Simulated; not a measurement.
# BW: what a guessed cell relaxes into, part 3 of 3

Aim: relax a trial structure of BW and see where it ends, then test the end with a random kick.

DFT PBE, scalar-relativistic, plane waves, PAW. Earlier steps stand in the parts before.

## 5. Random kick, then relaxation

Atoms are moved at random (σ = 0.05 Å a coordinate) and the cell is strained at random (σ = 1.5 % a component).

Input file input.yaml:

```yaml
crystal:
  lattice:
    - [-0.0133691038, 0.0014815326, 3.0335233901]
    - [-1.6571584179, -4.2983748732, 0.0048175504]
    - [6.4655010301, 0.0609805351, -0.0273901417]
  atoms:
    - { symbol: B, position: [0.7467738019, 0.1168620846, 0.0293133401] }
    - { symbol: B, position: [0.7580208857, 0.1208610904, 0.5297406093] }
    - { symbol: B, position: [0.2343513045, 0.8813247194, 0.468165792] }
    - { symbol: B, position: [0.2300613921, 0.8838326949, 0.9758795449] }
    - { symbol: W, position: [0.7638478997, 0.7150307606, 0.1664265509] }
    - { symbol: W, position: [0.7652421638, 0.7038804922, 0.6870973362] }
    - { symbol: W, position: [0.2392953599, 0.2806799449, 0.3106874568] }
    - { symbol: W, position: [0.2624071924, 0.2975282129, 0.8326893697] }
basis:
  ecutwfc: 420
kpoints:
  mp_grid: { grid: [8, 6, 4] }
hamiltonian:
  xc: pbe
scf:
  occupations: { method: gaussian, width: 0.2 }
  lower_state_search: "off"
output:
  forces: true
  stress: true
  eigenvalues: true
relax:
  adjacent_minimum: "off"
  f_tol: 0.025
  max_steps: 60
  cell: { stress_tol: 0.25 }
```

Launch:

```sh
> dft run input.yaml --threads 1 --pin off --max-ram 2560MiB --backend cpu --events-out ev --progress --plain --runs-dir out
```

The log of the run:

```text
Warning: RAYON_NUM_THREADS=1 ignored (pool sized by the plan → 1); use --threads N
Engine: dft, x86_64-unknown-linux-gnu
Pseudopotentials: kind: paw
Pseudopotential: B, paw, valence charge 3, recommended cutoff 420 eV (normal), B.paw
Pseudopotential: W, paw, valence charge 14, recommended cutoff 420 eV (normal), W.paw
Functional definition: PBE
  parameter kappa = 0.804
  parameter beta = 0.06672455060314922
  exchange = pbe_x(kappa = kappa, mu = beta*pi^2/3)
  correlation = pbe_c(beta = beta)
Crystal: 8 atoms, lattice volume = 83.997 Å³
Basis set: ecut = 420 eV, 1637 PW (Γ), exchange–correlation on 48×64×90 points (8 copies of the dense FFT grid, shifted against one another)
Bands: 42, of which v1, the nominal top of the filled ones, is band 34 counted from 1 (33 counted from 0)
Symmetry: 1 space group operations
Space group: P1 (ITA 1), of the structure as read, at distance tolerance 4.4e-5 Å
k-points: 100 of 192 (time reversal used)
Non-local potential: B, projectors of the file, l = 0: 2, l = 1: 2, l = 2: 1
Non-local potential: W, projectors of the file, l = 0: 3, l = 1: 2, l = 2: 2, l = 3: 1
PAW form: soft (Blöchl's): semilocal exchange-correlation on the pseudo side does not see the compensation charge
PAW one-centre angular grid: B, 110 points (default); XC on 64 Gauss nodes
PAW one-centre angular grid: W, 590 points (default); XC on 64 Gauss nodes
Initial density: superposition of atomic densities (neutral atoms: chi_scale 0, normalization atom), corrected by the library's trained network
Initial wavefunctions: pseudopotential atomic-orbital guess
Functional: x = pbe(κ = 0.804, μ = 0.2195149727645171), c = pbe(β = 0.06672455060314922)
SCF iter   1: F=—  HF=-42165.421855 eV  |F-HF|=—  |Δ(HF+E_count)|=         —  Δρ=3.99e-3  dr2=9.94e-3  ethr=1.77e-3  ⟨swp⟩=5.3  Hψ=16331  notcnv=0
preconditioner: auto → Kerker (q_TF=auto, 2.634 Å⁻¹)  [metal: Δε(μ)=0.006 eV  Ē_g=7.377 eV  σ=0.200 eV  W_gap=0.02  n_scr=26 (ndim 8)  ℏωp=24.3 eV  f_vac=0.000  D(μ)=3.22/eV (n_scr^D=26)]
SCF iter   2: F=—  HF=-42165.421024 eV  |F-HF|=—  |Δ(HF+E_count)|=   8.31e-4  Δρ=2.25e-3  dr2=3.08e-3  ethr=1.46e-5  ⟨swp⟩=1.4  Hψ=5368  notcnv=0
SCF iter   3: F=—  HF=-42165.420937 eV  |F-HF|=—  |Δ(HF+E_count)|=   8.68e-5  Δρ=2.34e-4  dr2=3.76e-5  ethr=4.53e-6  ⟨swp⟩=2.0  Hψ=5800  notcnv=0
SCF iter   4: F=—  HF=-42165.420936 eV  |F-HF|=—  |Δ(HF+E_count)|=   1.47e-6  Δρ=3.74e-5  dr2=8.30e-7  ethr=5.52e-8  ⟨swp⟩=2.1  Hψ=5983  notcnv=0
iter 5 did not close the SCF: its close was put off for the readings that it lacked (scf_convergence_deferred on its scf_iter line)
SCF iter   5: F=-42165.420936 eV  HF=-42165.420936 eV  |F-HF|=2.52e-8  |Δ(HF+E_count)|=   3.09e-8  Δρ=8.36e-6  dr2=5.57e-8  ethr=1.22e-9  ⟨swp⟩=2.3  Hψ=6497  notcnv=0
SCF iter   6: F=-42165.420936 eV  HF=-42165.420936 eV  |F-HF|=4.58e-10  |Δ(HF+E_count)|=   7.36e-9  Δρ=1.12e-6  dr2=1.07e-9  ethr=8.19e-11  ⟨swp⟩=7.6  Hψ=15920  notcnv=0
SCF 1 converged in 6 iterations: F = -42165.420936 eV  dr2 = 1.07e-9
relax step   1: F+E_penalty+E_count = -42165.42093587 eV  Δ(F+E_penalty+E_count) = +0.000e0 eV  max|allowed force component| = 1.549e0 eV/Å  Δτ_max = 0.0000 Å  P = +2.722 GPa  Ω = 83.997 Å³  (6 SCF iters, dr2 threshold 1.00e-7 eV, accepted)
Crystal: 8 atoms, lattice volume = 83.108 Å³
Basis set: ecut = 420 eV, 1613 PW (Γ), exchange–correlation on 48×64×90 points (8 copies of the dense FFT grid, shifted against one another)
Initial density: handed on by an earlier stage of this run
Initial wavefunctions: those handed on with the density
iter 1 solved again at ethr=6.72e-4 eV; its pass at ethr=3.10e-3 eV (dr2=4.57e-1 eV) is discarded
SCF iter   1: F=—  HF=-42165.782030 eV  |F-HF|=—  |Δ(HF+E_count)|=         —  Δρ=1.69e-2  dr2=4.59e-1  ethr=6.72e-4  ⟨swp⟩=1.0  Hψ=24129  notcnv=0
preconditioner: auto → Kerker (q_TF=auto, 2.639 Å⁻¹)  [metal: Δε(μ)=0.008 eV  Ē_g=7.473 eV  σ=0.200 eV  W_gap=0.02  n_scr=26 (ndim 8)  ℏωp=24.4 eV  f_vac=0.000  D(μ)=2.98/eV (n_scr^D=26)]
SCF iter   2: F=—  HF=-42165.723512 eV  |F-HF|=—  |Δ(HF+E_count)|=   5.85e-2  Δρ=1.00e-2  dr2=1.84e-1  ethr=6.72e-4  ⟨swp⟩=1.0  Hψ=4200  notcnv=0
SCF iter   3: F=—  HF=-42165.682976 eV  |F-HF|=—  |Δ(HF+E_count)|=   4.05e-2  Δρ=1.21e-3  dr2=2.00e-3  ethr=2.71e-4  ⟨swp⟩=2.0  Hψ=5743  notcnv=0
SCF iter   4: F=—  HF=-42165.682527 eV  |F-HF|=—  |Δ(HF+E_count)|=   4.49e-4  Δρ=2.23e-4  dr2=3.22e-5  ethr=2.95e-6  ⟨swp⟩=2.0  Hψ=6058  notcnv=0
SCF iter   5: F=—  HF=-42165.682518 eV  |F-HF|=—  |Δ(HF+E_count)|=   9.02e-6  Δρ=3.82e-5  dr2=1.79e-6  ethr=4.74e-8  ⟨swp⟩=2.1  Hψ=6541  notcnv=0
SCF iter   6: F=-42165.682518 eV  HF=-42165.682518 eV  |F-HF|=1.33e-8  |Δ(HF+E_count)|=   2.59e-7  Δρ=5.42e-6  dr2=2.61e-8  ethr=1.18e-9  ⟨swp⟩=7.9  Hψ=17423  notcnv=0
SCF 2 converged in 6 iterations: F = -42165.682518 eV  dr2 = 2.61e-8
relax step   2: F+E_penalty+E_count = -42165.68251801 eV  Δ(F+E_penalty+E_count) = -2.616e-1 eV  max|allowed force component| = 1.215e0 eV/Å  Δτ_max = 0.1294 Å  P = +4.311 GPa  Ω = 83.108 Å³  energy of the carried Pulay correction = +9.176e-4 eV  (6 SCF iters, dr2 threshold 8.00e-7 eV, accepted)
Crystal: 8 atoms, lattice volume = 84.000 Å³
Basis set: ecut = 420 eV, 1625 PW (Γ), exchange–correlation on 48×64×90 points (8 copies of the dense FFT grid, shifted against one another)
iter 1 solved again at ethr=9.86e-5 eV; its pass at ethr=3.10e-3 eV (dr2=6.71e-2 eV) is discarded
SCF iter   1: F=—  HF=-42165.882267 eV  |F-HF|=—  |Δ(HF+E_count)|=         —  Δρ=8.55e-3  dr2=6.67e-2  ethr=9.86e-5  ⟨swp⟩=1.1  Hψ=20308  notcnv=0
preconditioner: auto → Kerker (q_TF=auto, 2.634 Å⁻¹)  [metal: Δε(μ)=0.006 eV  Ē_g=7.391 eV  σ=0.200 eV  W_gap=0.02  n_scr=26 (ndim 8)  ℏωp=24.3 eV  f_vac=0.000  D(μ)=3.12/eV (n_scr^D=26)]
SCF iter   2: F=—  HF=-42165.870827 eV  |F-HF|=—  |Δ(HF+E_count)|=   1.14e-2  Δρ=5.06e-3  dr2=2.47e-2  ethr=9.80e-5  ⟨swp⟩=1.0  Hψ=4200  notcnv=0
SCF iter   3: F=—  HF=-42165.863530 eV  |F-HF|=—  |Δ(HF+E_count)|=   7.30e-3  Δρ=5.01e-4  dr2=2.44e-4  ethr=3.63e-5  ⟨swp⟩=2.0  Hψ=5994  notcnv=0
SCF iter   4: F=—  HF=-42165.863477 eV  |F-HF|=—  |Δ(HF+E_count)|=   5.26e-5  Δρ=1.04e-4  dr2=6.67e-6  ethr=3.58e-7  ⟨swp⟩=2.0  Hψ=6073  notcnv=0
iter 5 did not close the SCF: its close was put off for the readings that it lacked (scf_convergence_deferred on its scf_iter line)
SCF iter   5: F=-42165.863476 eV  HF=-42165.863477 eV  |F-HF|=2.18e-7  |Δ(HF+E_count)|=   5.96e-7  Δρ=1.61e-5  dr2=3.36e-7  ethr=9.82e-9  ⟨swp⟩=2.0  Hψ=6316  notcnv=0
SCF iter   6: F=-42165.863477 eV  HF=-42165.863477 eV  |F-HF|=4.47e-9  |Δ(HF+E_count)|=   4.86e-8  Δρ=2.24e-6  dr2=6.75e-9  ethr=4.94e-10  ⟨swp⟩=4.3  Hψ=16351  notcnv=0
SCF 3 converged in 6 iterations: F = -42165.863477 eV  dr2 = 6.75e-9
relax step   3: F+E_penalty+E_count = -42165.86347664 eV  Δ(F+E_penalty+E_count) = -1.810e-1 eV  max|allowed force component| = 5.384e-2 eV/Å  Δτ_max = 0.0776 Å  P = -0.287 GPa  Ω = 84.000 Å³  energy of the carried Pulay correction = -3.481e-6 eV  (6 SCF iters, dr2 threshold 8.00e-7 eV, accepted)
Crystal: 8 atoms, lattice volume = 83.943 Å³
Basis set: ecut = 420 eV, 1617 PW (Γ), exchange–correlation on 48×64×90 points (8 copies of the dense FFT grid, shifted against one another)
iter 1 solved again at ethr=5.02e-7 eV; its pass at ethr=3.10e-3 eV (dr2=3.42e-4 eV) is discarded
SCF iter   1: F=—  HF=-42165.864865 eV  |F-HF|=—  |Δ(HF+E_count)|=         —  Δρ=7.58e-4  dr2=3.90e-4  ethr=5.02e-7  ⟨swp⟩=3.0  Hψ=19666  notcnv=0
preconditioner: auto → Kerker (q_TF=auto, 2.634 Å⁻¹)  [metal: Δε(μ)=0.010 eV  Ē_g=7.408 eV  σ=0.200 eV  W_gap=0.03  n_scr=26 (ndim 8)  ℏωp=24.3 eV  f_vac=0.000  D(μ)=3.11/eV (n_scr^D=26)]
SCF iter   2: F=—  HF=-42165.864783 eV  |F-HF|=—  |Δ(HF+E_count)|=   8.22e-5  Δρ=4.44e-4  dr2=1.39e-4  ethr=5.02e-7  ⟨swp⟩=1.0  Hψ=4200  notcnv=0
SCF iter   3: F=—  HF=-42165.864735 eV  |F-HF|=—  |Δ(HF+E_count)|=   4.73e-5  Δρ=4.07e-5  dr2=1.31e-6  ethr=2.05e-7  ⟨swp⟩=2.0  Hψ=5853  notcnv=0
iter 4 did not close the SCF: its close was put off for the readings that it lacked (scf_convergence_deferred on its scf_iter line)
SCF iter   4: F=-42165.864735 eV  HF=-42165.864735 eV  |F-HF|=1.14e-8  |Δ(HF+E_count)|=   4.05e-7  Δρ=8.92e-6  dr2=3.60e-8  ethr=1.92e-9  ⟨swp⟩=2.0  Hψ=6033  notcnv=0
iter 5 did not close the SCF: its close was put off for the readings that it lacked (scf_convergence_deferred on its scf_iter line)
SCF iter   5: F=-42165.864735 eV  HF=-42165.864735 eV  |F-HF|=2.40e-10  |Δ(HF+E_count)|=   2.66e-9  Δρ=1.24e-6  dr2=8.47e-10  ethr=5.29e-11  ⟨swp⟩=2.2  Hψ=6781  notcnv=0
SCF iter   6: F=-42165.864735 eV  HF=-42165.864735 eV  |F-HF|=0.00e0  |Δ(HF+E_count)|=  2.18e-11  Δρ=1.17e-7  dr2=1.33e-11  ethr=1.25e-12  ⟨swp⟩=1.6  Hψ=12001  notcnv=0
SCF 4 converged in 6 iterations: F = -42165.864735 eV  dr2 = 1.33e-11
relax step   4: F+E_penalty+E_count = -42165.86473499 eV  Δ(F+E_penalty+E_count) = -1.258e-3 eV  max|allowed force component| = 5.414e-3 eV/Å  Δτ_max = 0.0035 Å  P = -0.064 GPa  Ω = 83.943 Å³  energy of the carried Pulay correction = +5.554e-5 eV  (6 SCF iters, dr2 threshold 8.00e-7 eV, accepted)
Crystal: 8 atoms, lattice volume = 83.924 Å³
iter 1 solved again at ethr=1.72e-7 eV; its pass at ethr=3.10e-3 eV (dr2=1.17e-4 eV) is discarded
SCF iter   1: F=—  HF=-42165.864909 eV  |F-HF|=—  |Δ(HF+E_count)|=         —  Δρ=4.56e-4  dr2=1.36e-4  ethr=1.72e-7  ⟨swp⟩=3.0  Hψ=19387  notcnv=0
preconditioner: auto → Kerker (q_TF=auto, 2.634 Å⁻¹)  [metal: Δε(μ)=0.015 eV  Ē_g=7.410 eV  σ=0.200 eV  W_gap=0.04  n_scr=26 (ndim 8)  ℏωp=24.3 eV  f_vac=0.000  D(μ)=3.12/eV (n_scr^D=26)]
SCF iter   2: F=—  HF=-42165.864877 eV  |F-HF|=—  |Δ(HF+E_count)|=   3.18e-5  Δρ=2.68e-4  dr2=4.83e-5  ethr=1.72e-7  ⟨swp⟩=1.0  Hψ=4200  notcnv=0
iter 3 did not close the SCF: its close was put off for the readings that it lacked (scf_convergence_deferred on its scf_iter line)
SCF iter   3: F=-42165.864860 eV  HF=-42165.864860 eV  |F-HF|=1.73e-7  |Δ(HF+E_count)|=   1.70e-5  Δρ=2.19e-5  dr2=3.63e-7  ethr=7.11e-8  ⟨swp⟩=2.1  Hψ=5902  notcnv=0
iter 4 did not close the SCF: its close was put off for the readings that it lacked (scf_convergence_deferred on its scf_iter line)
SCF iter   4: F=-42165.864860 eV  HF=-42165.864860 eV  |F-HF|=3.54e-9  |Δ(HF+E_count)|=   9.72e-8  Δρ=5.04e-6  dr2=1.11e-8  ethr=5.34e-10  ⟨swp⟩=2.0  Hψ=6349  notcnv=0
iter 5 did not close the SCF: its close was put off for the readings that it lacked (scf_convergence_deferred on its scf_iter line)
SCF iter   5: F=-42165.864860 eV  HF=-42165.864860 eV  |F-HF|=3.64e-11  |Δ(HF+E_count)|=   1.01e-9  Δρ=6.02e-7  dr2=1.77e-10  ethr=1.63e-11  ⟨swp⟩=2.1  Hψ=6524  notcnv=0
SCF iter   6: F=-42165.864860 eV  HF=-42165.864860 eV  |F-HF|=1.46e-11  |Δ(HF+E_count)|=    0.00e0  Δρ=8.21e-8  dr2=5.10e-12  ethr=1.00e-12  ⟨swp⟩=1.2  Hψ=9081  notcnv=0
SCF 5 converged in 6 iterations: F = -42165.864860 eV  dr2 = 5.10e-12
relax step   5: F+E_penalty+E_count = -42165.86486008 eV  Δ(F+E_penalty+E_count) = -1.251e-4 eV  max|allowed force component| = 2.254e-2 eV/Å  Δτ_max = 0.0017 Å  P = +0.012 GPa  Ω = 83.924 Å³  energy of the carried Pulay correction = +7.500e-5 eV  (6 SCF iters, dr2 threshold 5.00e-7 eV, accepted)
Initial wavefunctions: pseudopotential atomic-orbital guess (no wavefunctions were taken with the density)
iter 1 solved again at ethr=6.67e-9 eV; its pass at ethr=3.10e-3 eV (dr2=4.53e-6 eV) is discarded
SCF iter   1: F=—  HF=-42165.865163 eV  |F-HF|=—  |Δ(HF+E_count)|=         —  Δρ=1.32e-4  dr2=8.72e-7  ethr=6.67e-9  ⟨swp⟩=4.3  Hψ=30749  notcnv=0
preconditioner: auto → Kerker (q_TF=auto, 2.634 Å⁻¹)  [metal: Δε(μ)=0.014 eV  Ē_g=7.410 eV  σ=0.200 eV  W_gap=0.04  n_scr=26 (ndim 8)  ℏωp=24.3 eV  f_vac=0.000  D(μ)=3.12/eV (n_scr^D=26)]
SCF iter   2: F=—  HF=-42165.865169 eV  |F-HF|=—  |Δ(HF+E_count)|=   6.68e-6  Δρ=6.88e-5  dr2=2.45e-7  ethr=1.28e-9  ⟨swp⟩=1.0  Hψ=4200  notcnv=0
iter 3 did not close the SCF: its close was put off for the readings that it lacked (scf_convergence_deferred on its scf_iter line)
SCF iter   3: F=-42165.865173 eV  HF=-42165.865173 eV  |F-HF|=9.31e-10  |Δ(HF+E_count)|=   3.42e-6  Δρ=2.09e-6  dr2=9.75e-10  ethr=3.60e-10  ⟨swp⟩=2.3  Hψ=6457  notcnv=0
iter 4 did not close the SCF: its close was put off for the readings that it lacked (scf_convergence_deferred on its scf_iter line)
SCF iter   4: F=-42165.865173 eV  HF=-42165.865173 eV  |F-HF|=7.28e-12  |Δ(HF+E_count)|=  9.75e-10  Δρ=1.95e-7  dr2=1.21e-11  ethr=1.43e-12  ⟨swp⟩=2.1  Hψ=7591  notcnv=0
iter 5 did not close the SCF: its close was put off for the readings that it lacked (scf_convergence_deferred on its scf_iter line)
SCF iter   5: F=-42165.865173 eV  HF=-42165.865173 eV  |F-HF|=7.28e-12  |Δ(HF+E_count)|=  1.46e-11  Δρ=3.83e-8  dr2=5.98e-13  ethr=1.00e-12  ⟨swp⟩=1.0  Hψ=4200  notcnv=0
iter 6 did not close the SCF: its close was put off for the readings that it lacked (scf_convergence_deferred on its scf_iter line)
SCF iter   6: F=-42165.865173 eV  HF=-42165.865173 eV  |F-HF|=0.00e0  |Δ(HF+E_count)|=  7.28e-12  Δρ=5.26e-9  dr2=1.73e-14  ethr=1.00e-12  ⟨swp⟩=1.0  Hψ=4200  notcnv=0
SCF iter   7: F=-42165.865173 eV  HF=-42165.865173 eV  |F-HF|=7.28e-12  |Δ(HF+E_count)|=  1.46e-11  Δρ=9.09e-10  dr2=8.47e-16  ethr=1.00e-12  ⟨swp⟩=1.2  Hψ=8996  notcnv=0
SCF 6 converged in 7 iterations: F = -42165.865173 eV  dr2 = 8.47e-16
relax step   6: F+E_penalty+E_count = -42165.86517279 eV  Δ(F+E_penalty+E_count) = -3.127e-4 eV  max|allowed force component| = 2.261e-2 eV/Å  Δτ_max = 0.0000 Å  P = +0.010 GPa  Ω = 83.924 Å³  stress off target by 1.19e-1 GPa  SCF on the basis re-selected at this cell (its energy is not comparable with the rows above)  (7 SCF iters)
basis re-selected at this cell: Δ(F+E_penalty+E_count) = -3.127e-4 eV, ΔP = -0.003 GPa vs the last step (what re-selecting the basis moved, of the pressure what is left beyond the Pulay correction that the steps carried, after the strain that the cell walked since its last selection, with what the two solves' SCF thresholds leave and, on support functions, any second-order correction that the steps lacked; it is no measure of the basis error at this ecutwfc). This SCF's stress stands 1.19e-1 GPa from its target on what of the cell is left free (relax.cell.stress_tol is 2.50e-1 GPa) and its largest allowed force component is 2.26e-2 eV/Å (relax.f_tol is 2.50e-2 eV/Å): within both
SCF converged after 7 iterations
Free energy (F): -42165.865173 eV
Harris-Foulkes:  -42165.865173 eV  (|F-HF|=7.28e-12)
Internal energy: -42165.802792 eV  (E = F + TS)
E sigma→0 (E₀):  -42165.833983 eV
Entropy (-TS):   -0.062380 eV (-7.798 meV/atom)
Fermi energy:    21.478092 eV
--- Per-component energies (eV) ---
  E_band       = -265.616241
  E_kinetic    = 2010.076654
  E_local      = -2605.811712  (includes V_loc(G=0)·N_el)
  E_nonlocal   = 44.086128
  E_hartree    = 957.312401
  E_xc         = -1202.697525
  E_vxc        = -1116.333653  (∫ρ·V_xc dr)
  E_paw        = -34565.086418  (= ΣΔE_a)
  E_vpaw       = -512.258211  (= ΣTr[D̂ρ^β])
  E_aug_tail   = -0.000249  (compensation charges beyond the density's cutoff)
  E_ewald      = -6803.682070
  E_smearing   = -0.062380  (= −TS)
  E_closure    = -0.000000  (closes the sum)
  Σ components = -42165.865173   (vs F -42165.865173, Δ=0.00e0)
--- Forces (eV/Å), atoms counted from 1 ---
  atom   1  B      0.00071785    -0.00072588    -0.00010125
  atom   2  B      0.00106903    -0.00114206    -0.00003894
  atom   3  B     -0.00053373     0.00078294    -0.00000262
  atom   4  B     -0.00119539     0.00106250    -0.00010115
  atom   5  W      0.02230702     0.00035780     0.00034871
  atom   6  W      0.02232657     0.00050279     0.00033905
  atom   7  W     -0.02261407    -0.00063450    -0.00022705
  atom   8  W     -0.02207729    -0.00020359    -0.00021674
  max |Σ_I F_I| component: 5.71e-9 eV/Å
--- Stress (GPa, compression-positive) ---
       -0.010451       0.111059       0.007934
        0.111059      -0.004592       0.001537
        0.007934       0.001537       0.044494
  P = ⅓ Tr σ = 0.0098 GPa (0.098 kbar)
--- Band table (eV; the first three rows and the last of 100) ---
  k-point 0: bands = ["-53.0933", "-53.0490", "-53.0193", "-52.9925", "-17.7707", "-17.7618", "-17.6901", "-17.4049", "-17.3924", "-17.2830", "-17.2339", "-17.1825", "-17.1199", "-17.0588", "-17.0067", "-16.9944", "7.3667", "9.7456", "12.5456", "12.5806", "14.9818", "15.8301", "16.0612", "16.1696", "16.4689", "16.7938", "17.0176", "17.1626", "18.4582", "18.7321", "19.0779", "20.1873", "20.7766", "20.8573", "21.4676", "21.4841", "22.6452", "22.6519", "22.8714", "22.9024", "23.7216", "23.8067"]
  k-point 1: bands = ["-53.0885", "-53.0591", "-53.0118", "-52.9947", "-17.7590", "-17.7496", "-17.6518", "-17.4521", "-17.3756", "-17.2925", "-17.2706", "-17.2146", "-17.0898", "-17.0367", "-17.0169", "-16.9930", "7.6685", "9.3544", "12.6366", "12.7843", "14.6564", "15.0009", "16.0930", "16.2070", "16.2587", "17.0326", "17.7341", "17.9510", "18.6441", "19.1247", "19.2240", "19.7378", "19.9718", "20.6059", "20.7323", "20.8022", "22.2998", "22.3196", "23.5393", "23.8924", "23.9556", "24.5473"]
  k-point 2: bands = ["-53.0757", "-53.0757", "-53.0014", "-53.0014", "-17.7418", "-17.7418", "-17.5561", "-17.5561", "-17.3302", "-17.3301", "-17.2739", "-17.2738", "-17.0464", "-17.0464", "-17.0045", "-17.0045", "8.4593", "8.4594", "13.0247", "13.0249", "14.1148", "14.1149", "16.5095", "16.5096", "16.7078", "16.7079", "18.0470", "18.0472", "19.0156", "19.0157", "19.4465", "19.4467", "20.1142", "20.1144", "20.6518", "20.6521", "21.5363", "21.5364", "23.8054", "23.8056", "24.6966", "24.6969"]
  k-point 99: bands = ["-53.0263", "-53.0263", "-53.0263", "-53.0263", "-17.7371", "-17.7371", "-17.7370", "-17.7370", "-17.3804", "-17.3804", "-17.3804", "-17.3803", "-17.0897", "-17.0897", "-17.0896", "-17.0896", "11.4115", "11.4116", "11.4117", "11.4117", "14.6076", "14.6076", "14.6077", "14.6077", "17.0409", "17.0410", "17.0411", "17.0412", "18.1266", "18.1267", "18.1269", "18.1271", "21.3097", "21.3099", "21.3103", "21.3105", "24.0341", "24.0342", "24.0342", "24.0343", "25.2483", "25.2486"]
--- Relaxed structure (5 steps of the walk, 5 accepted, 1 SCFs on fresh bases) ---
  F+E_penalty+E_count = -42165.86517279 eV   max|allowed force component| = 2.261e-2 eV/Å   (the final SCF, on the basis selected at the relaxed cell)
  cell:  # Å, volume = 83.9240 Å³
    - [-6.035042939318315e-5, -7.798306414641323e-6, 3.100597716012494]
    - [-1.5898876201909735, -4.252995410295301, 3.8369493760521955e-5]
    - [6.363637949344341, -0.0015786294756564697, -7.845893785649385e-5]
  atoms:
    - { symbol: B, position: [0.7500046183025983, 0.12161994537915041, 0.030341885230651306] }
    - { symbol: B, position: [0.7500019562407854, 0.12159120742560305, 0.5303290483166767] }
    - { symbol: B, position: [0.24999730105517998, 0.8783804050576985, 0.469656523798333] }
    - { symbol: B, position: [0.2500006324707581, 0.8784081220232589, 0.9696720885066514] }
    - { symbol: W, position: [0.749993402976619, 0.7105579238586651, 0.17779645038789502] }
    - { symbol: W, position: [0.7499936774470406, 0.7105672906146963, 0.6778085228936557] }
    - { symbol: W, position: [0.2500043649665464, 0.28943629277366173, 0.32220574586546996] }
    - { symbol: W, position: [0.2500040465404721, 0.289438812767266, 0.8221897349006663] }
```

It took 3.4 min on 1 thread of Intel Xeon Platinum 8259CL at 2.50GHz (Skylake/Cascade Lake), shared host; peak memory 0.58 GiB.

Step by step:

```
step  E - E(step 1) (eV/cell)  largest force component (eV/Å)  pressure (GPa)  volume (Å³)
   1                   0.0000                          1.5491            2.72        84.00
   2                  -0.2616                          1.2150            4.31        83.11
   3                  -0.4425                          0.0538           -0.29        84.00
   4                  -0.4438                          0.0054           -0.06        83.94
   5                  -0.4439                          0.0225            0.01        83.92
   6                  -0.4442                          0.0226            0.01        83.92
```

Step 1 is the start. Step 6 repeats the geometry before it on a plane-wave basis chosen anew for that cell, so its energy need not be comparable with the rows above.

|  | before | after | change |
| --- | --- | --- | --- |
| a (Å) | 3.034 | 3.101 | +2.2 % |
| b (Å) | 4.607 | 4.540 | -1.4 % |
| c (Å) | 6.466 | 6.364 | -1.6 % |
| α (°) | 111.62 | 110.48 | -1.0 % |
| β (°) | 90.49 | 90.00 | -0.5 % |
| γ (°) | 89.88 | 90.00 | +0.1 % |
| volume (Å³/atom) | 10.50 | 10.49 | -0.1 % |
| shortest distance (Å) | 1.773 | 1.864 | +5.1 % |
| space group (0.01 Å) | P1 | Cmcm | changed |

Against the unmoved cell on the same mesh the energy changed by -0.1 meV/atom and the volume by -0.0 %. At a tolerance of 0.1 Å, which suits this loose relaxation, its space group is Cmcm.

## 6. Results

What follows sums up all 3 parts. Changes of volume or cell count from the first structure of part 1.

| quantity | value |
| --- | --- |
| symmetry at the end (tolerance 0.05 Å) | space group Cmcm (No. 63) |
| conventional cell | a = 3.179 Å, b = 8.505 Å, c = 3.104 Å, α = 90.00°, β = 90.00°, γ = 90.00° |
| volume | 10.49 Å³/atom |
| energy over the elements | -0.36 eV/atom |
| gap on the mesh | none (metal) |

What this shows: The space group Cmcm (No. 63) is kept, and the volume per atom grows by 1.1 % from the first guess. It lies below the elements, which doesn't yet make it stable: competing phases were not computed in this session. The kicked cell came back to the same energy, so the end is stable against the distortions that fit this cell and this draw; modes that don't fit the cell aren't tested. The runs treat W without spin-orbit coupling.
